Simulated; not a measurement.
# Ba2HN: response to strain, part 2 of 2

Ba2HN is deformed so: zz strain of -1 %. What stress and forces result, by LAPW, PAW and all-electron datasets made for the crystal?

DFT PBEsol; a database cell (COD). «Crystal datasets» are all-electron PAW datasets made for this crystal. The steps go on from the part before.

### Step 5. All-electron PAW on datasets made for the crystal

Contents of input.yaml:

```yaml
crystal:
  lattice:
    - [2.0130003733, 1.1622063074, 6.76269]
    - [-2.0130003733, 1.1622063074, 6.76269]
    - [0.0, -2.3244126148, 6.76269]
  atoms:
    - { symbol: Ba, position: [0.24004, 0.24004, 0.24004] }
    - { symbol: Ba, position: [0.75996, 0.75996, 0.75996] }
    - { symbol: H, position: [0.0, 0.0, 0.0] }
    - { symbol: "N", position: [0.5, 0.5, 0.5] }
kpoints:
  mp_grid: { grid: [9, 9, 9] }
scf:
  occupations: { method: fermi_dirac, width: 0.01 }
hamiltonian:
  xc: pbesol
  pseudopotentials: { kind: all_electron, datasets: crystal }
output:
  forces: true
  stress: true
  eigenvalues: true
  efg: { contact_densities: true }
```

The run is started by

```bash
> dft run input.yaml --threads 1 --pin off --max-ram 4096MiB --backend cpu --events-out ev --progress --plain --runs-dir out
```

The program printed:

```text
basis.fft_grid_basis auto: the FFT boxes are laid along the combinations [[1, 0, -1], [0, 1, -1], [0, 0, 1]] of the cell's own vectors, 4.026, 4.026 and 7.151 Å long. The dense box has 24×24×40 points. Along the cell's own vectors, as sized, it would have 40×40×40, 2.78 times as many. Of the 12 symmetry operations that the crystal satisfies within crystal.symmetry.tolerance (time reversal apart; of a slab, those that keep its plane) the dense box along the cell's own vectors carries 12, and the one as laid loses 8 of those. basis.fft_grid_basis: typed keeps the cell's own vectors: state it where this run's energies or levels are differenced outside the engine with another run's, or held beside a run that keeps those vectors.
hamiltonian.pseudopotentials.datasets: crystal makes datasets for this crystal and solves the spheres of its atoms anew in each pass: cutoff 280.0 eV, the density's 1120.0 eV; for an error of 0.50 meV an atom under PBE, 2.0 meV for the cell; an energy difference from a run of another recipe may be off by several times the error for the cell, under r2SCAN by more, where some 0.1 meV an atom stays at smaller errors; H in spheres of 1.376 Å, 1 of its electrons in bands; N in spheres of 1.376 Å, 5 of its electrons in bands; Ba in spheres of 1.376 Å, 10 of its electrons in bands
Ba: output.efg is read without spin–orbit coupling, which moves field gradients at and beside such atoms by some per cent and up to a factor of two; PAW files take it under magnetization.noncollinear and magnetization.spin_orbit
Engine: dft
Pseudopotentials: kind: all_electron
Pseudopotential: Ba, paw, valence charge 10, recommended cutoff 280 eV (normal), Koelling and Harmon's equation, gaussian nucleus
Pseudopotential: H, paw, valence charge 1, recommended cutoff 280 eV (normal), Koelling and Harmon's equation, gaussian nucleus
Pseudopotential: N, paw, valence charge 5, recommended cutoff 280 eV (normal), Koelling and Harmon's equation, gaussian nucleus
Functional definition: PBEsol
  exchange = pbesol_x
  correlation = pbesol_c
Crystal: 4 atoms, lattice volume = 94.929 Å³
Basis set: ecut = 280 eV, 1051 PW (Γ), FFT grids on a1−a3, a2−a3, a3, exchange–correlation on 48×48×80 points (8 copies of the dense FFT grid, shifted against one another)
Bands: 17, of which v1, the nominal top of the filled ones, is band 13 counted from 1 (12 counted from 0)
Symmetry: 12 space group operations
Space group: R-3m (ITA 166), of the structure as read, at distance tolerance 4.6e-5 Å
k-points: 85 of 729
Non-local potential: Ba, projectors of the file, l = 0: 2, l = 1: 2, l = 2: 2, l = 3: 2
Non-local potential: H, projectors of the file, l = 0: 2, l = 1: 1
Non-local potential: N, projectors of the file, l = 0: 2, l = 1: 2
PAW form: soft (Blöchl's): semilocal exchange-correlation on the pseudo side does not see the compensation charge
PAW one-centre angular grid: Ba, 194 points (default); XC on its mesh's 1851 points in the sphere
PAW one-centre angular grid: H, 110 points (default); XC on its mesh's 2265 points in the sphere
PAW one-centre angular grid: N, 110 points (default); XC on its mesh's 2063 points in the sphere
Initial density: superposition of atomic densities (neutral atoms: chi_scale 0, normalization atom)
Initial wavefunctions: pseudopotential atomic-orbital guess
Functional: x = pbesol(κ = 0.804, μ = 0.12345679012345678), c = pbesol(β = 0.046)
iter 1 solved again at ethr=8.06e-2 eV; its pass at ethr=1.00e-1 eV (dr2=2.10e1 eV) is discarded
SCF iter   1: F=—  HF=-444077.975038 eV  |F-HF|=—  |Δ(HF+E_count)|=         —  Δρ=1.03e-1  dr2=2.11e1  ethr=8.06e-2  ⟨swp⟩=2.2  Hψ=8159  notcnv=0
preconditioner: auto → Resta (q_TF=auto, 2.199 Å⁻¹)  ε∞=3.3  [insulator: Δε(μ)=2.897 eV  Ē_g=11.884 eV  σ=0.010 eV  W_gap=1.00  n_scr=22 (ndim 8)  ℏωp=17.9 eV  f_vac=0.000  D(μ)=0.00/eV (n_scr^D=0)  ε∞_Penn≈3.3]
SCF iter   2: F=—  HF=-444074.458912 eV  |F-HF|=—  |Δ(HF+E_count)|=    3.52e0  Δρ=6.71e-2  dr2=4.33e0  ethr=8.06e-2  ⟨swp⟩=4.2  Hψ=3877  notcnv=0  defer=9
SCF iter   3: F=—  HF=-444073.502337 eV  |F-HF|=—  |Δ(HF+E_count)|=   9.57e-1  Δρ=1.92e-2  dr2=8.99e-1  ethr=1.67e-2  ⟨swp⟩=4.1  Hψ=3675  notcnv=0  defer=2
SCF iter   4: F=—  HF=-444073.347594 eV  |F-HF|=—  |Δ(HF+E_count)|=   1.55e-1  Δρ=1.19e-2  dr2=2.58e-1  ethr=3.46e-3  ⟨swp⟩=4.5  Hψ=3756  notcnv=0  defer=24
SCF iter   5: F=—  HF=-444073.321004 eV  |F-HF|=—  |Δ(HF+E_count)|=   2.66e-2  Δρ=5.52e-3  dr2=5.46e-2  ethr=9.94e-4  ⟨swp⟩=3.2  Hψ=3540  notcnv=0  defer=17
iter 6 solved again at ethr=1.13e-5 eV; its pass at ethr=2.10e-4 eV (dr2=2.93e-3 eV) is discarded
SCF iter   6: F=—  HF=-444073.318262 eV  |F-HF|=—  |Δ(HF+E_count)|=   2.74e-3  Δρ=1.10e-3  dr2=3.06e-3  ethr=1.13e-5  ⟨swp⟩=4.2  Hψ=7836  notcnv=0  defer=61
SCF iter   7: F=—  HF=-444073.317900 eV  |F-HF|=—  |Δ(HF+E_count)|=   3.62e-4  Δρ=2.92e-4  dr2=1.45e-4  ethr=1.13e-5  ⟨swp⟩=3.7  Hψ=3458  notcnv=0  defer=36
SCF iter   8: F=—  HF=-444073.317915 eV  |F-HF|=—  |Δ(HF+E_count)|=   1.47e-5  Δρ=7.11e-5  dr2=5.44e-6  ethr=5.57e-7  ⟨swp⟩=4.4  Hψ=4095  notcnv=0  defer=29
SCF iter   9: F=—  HF=-444073.317918 eV  |F-HF|=—  |Δ(HF+E_count)|=   2.92e-6  Δρ=4.64e-5  dr2=3.81e-6  ethr=2.09e-8  ⟨swp⟩=4.1  Hψ=3419  notcnv=0  defer=24
SCF iter  10: F=-444073.317918 eV  HF=-444073.317918 eV  |F-HF|=5.63e-8  |Δ(HF+E_count)|=   1.21e-7  Δρ=7.03e-6  dr2=8.39e-8  ethr=1.46e-8  ⟨swp⟩=4.2  Hψ=3138  notcnv=0  defer=20
SCF 1 converged in 10 iterations: F = -444073.317922 eV  dr2 = 8.39e-8
  Residual-converged pass: ⟨swp⟩=7.6  Hψ=7299  notcnv=0  max |occ|·‖R‖ = 6.6e-6 eV (tolerance 6.7e-6 eV)  dr2=9.43e-8  dr2_onsite=2.38e-8  max |Δocc| = 0.0e0
SCF converged after 10 iterations
Free energy (F): -444073.317922 eV
Harris-Foulkes:  -444073.317922 eV  (|F-HF|=5.63e-8)
Internal energy: -444073.317922 eV  (E = F + TS)
E sigma→0 (E₀):  -444073.317922 eV
Past the cutoff: the bands carry plane waves up to 1.75 times it, of which those up to 1.5 times it add -0.000088 eV an atom, each by itself; the spheres take 0.000027 eV an atom off the energy for waves past 1.75 times it
By the cutoff:   a pressure is off by up to 0.004 GPa (1.2 times the spheres' own share and the shells' term, over an atom's volume, and 0.004 GPa: a bound that held against runs at twice the plane waves)
Past the cutoffs: a stress includes 0.0004 GPa for waves and charges beyond them, in addition to the slope of what the spheres take
In the spheres:  the bands' charges fall short by 1.3e-6 e at most (sound up to 1e-3)
Fermi energy:    10.710344 eV
--- Per-component energies (eV) ---
  The terms above E_closure are by the made datasets' own strengths, without shells solved beside the bands.
--- Forces (eV/Å), atoms counted from 1 ---
  atom   1  Ba     0.00000000     0.00000000    -0.11642691
  atom   2  Ba     0.00000000    -0.00000000     0.11642691
  atom   3  H      0.00000000     0.00000000     0.00000000
  atom   4  N     -0.00000000     0.00000000    -0.00000000
  max |Σ_I F_I| component: 3.94e-31 eV/Å
--- Stress (GPa, compression-positive) ---
       -1.769705       0.000000       0.000000
        0.000000      -1.769705      -0.000000
        0.000000      -0.000000      -0.741238
  P = ⅓ Tr σ = -1.4269 GPa (-14.269 kbar)
--- PAW observables at the nuclei: V_zz in 10²¹ V/m², potentials from the cell's mean, atoms counted from 1 ---
  atom   1  Ba V_zz =    +4.100598   η = 0.0000   by run symmetry: allowed
            electrostatic potential = -9621.283080 V   contact ρ = 2062272.725113 e/Å³
  atom   2  Ba V_zz =    +4.100598   η = 0.0000   by run symmetry: allowed
            electrostatic potential = -9621.283080 V   contact ρ = 2062272.725113 e/Å³
  atom   3  H  V_zz =    +0.027522   η = 0.0000   by run symmetry: allowed
            electrostatic potential = -45.028253 V   contact ρ = 2.501025 e/Å³
  atom   4  N  V_zz =    +0.281638   η = 0.0000   by run symmetry: allowed
            electrostatic potential = -516.619216 V   contact ρ = 1407.533504 e/Å³
--- Band table (eV; the first three rows and the last of 85) ---
  k-point 0: bands = ["-16.6941", "-16.5044", "-3.2326", "-1.4677", "-1.4677", "-1.3557", "-1.3294", "-1.3294", "0.2720", "7.3024", "8.6164", "9.4615", "9.4615", "13.3040", "13.5285"]
  k-point 1: bands = ["-16.6760", "-16.4970", "-3.1908", "-1.6365", "-1.5190", "-1.5083", "-1.3553", "-1.3462", "0.3844", "7.2792", "8.8208", "9.5229", "9.6300", "12.8843", "13.4350"]
  k-point 2: bands = ["-16.6280", "-16.4799", "-3.1144", "-2.0106", "-1.8118", "-1.6027", "-1.4033", "-1.3944", "0.5029", "7.3894", "9.2184", "9.6565", "9.7711", "12.3554", "12.8894"]
  k-point 84: bands = ["-16.6521", "-16.5224", "-3.0303", "-1.8125", "-1.5452", "-1.5013", "-1.4388", "-1.3539", "0.4957", "7.3283", "9.2862", "9.4450", "9.5393", "12.1538", "12.6801"]
```

Wall time 32 s (1 thread of Arm Neoverse V1, shared host); peak memory 0.87 GiB.

Result: pressure -1.43 GPa; gap on the k mesh 1.07 eV (an odd mesh misses the zone boundary); largest force 0.116 eV/Å; Vzz Ba1 4.10 (η = 0.00), H3 0.03 (η = 0.00), N4 0.28 (η = 0.00) (10²¹ V/m²).

### Step 6. Side by side

Stress (GPa, compression positive):

```tsv
method	xx	yy	zz	yz	xz	xy
LAPW	-1.77	-1.77	-0.74	0.00	0.00	0.00
PAW	-1.78	-1.78	-0.75	0.00	0.00	0.00
crystal datasets	-1.77	-1.77	-0.74	0.00	0.00	0.00
```

Forces (eV/Å):

```tsv
atom	LAPW x	LAPW y	LAPW z	PAW x	PAW y	PAW z	crystal datasets x	crystal datasets y	crystal datasets z
Ba1	0.000	0.000	-0.116	0.000	0.000	-0.118	0.000	0.000	-0.116
Ba2	0.000	0.000	0.116	0.000	0.000	0.118	0.000	0.000	0.116
H3	0.000	0.000	0.000	0.000	0.000	0.000	0.000	0.000	0.000
N4	0.000	0.000	0.000	0.000	0.000	0.000	0.000	0.000	0.000
```

```
          method  pressure (GPa)  gap on the k mesh (eV)  largest force (eV/Å)  Vzz Ba1 (10²¹ V/m²)  Vzz H3 (10²¹ V/m²)  Vzz N4 (10²¹ V/m²)  SCF cycles, by the record's count
            LAPW           -1.42                    1.07                 0.116                    –                   –                   –                                 11
             PAW           -1.43                    1.07                 0.118                 4.09                0.03                0.28                                  7
crystal datasets           -1.43                    1.07                 0.116                 4.10                0.03                0.28                                 10
```

### Step 7. What came out

This closing draws on all 2 parts.

```
                                 quantity                                              value
                                 pressure  LAPW -1.42, PAW -1.43, crystal datasets -1.43 GPa
largest shear or deviatoric stress (LAPW)                                           0.69 GPa
```

What this shows: The largest part of the stress beyond the pressure is 0.69 GPa in size, in the zz component; the atoms are carried along and not relaxed. No run of the undeformed cell stands beside it, so pressure and stress hold what the given cell had before the change, as far as its symmetry allows. PAW: stress within 0.01 GPa of LAPW, forces within 2 meV/Å. Crystal datasets: stress within 0.01 GPa of LAPW, forces within 1 meV/Å. Spin-orbit coupling is left out, though the cell holds Ba; in elements this heavy it can shift bands and gaps by tenths of an eV.

These are semilocal Kohn-Sham gaps, which aren't the measured quantity. Such gaps usually fall short of the measured ones.
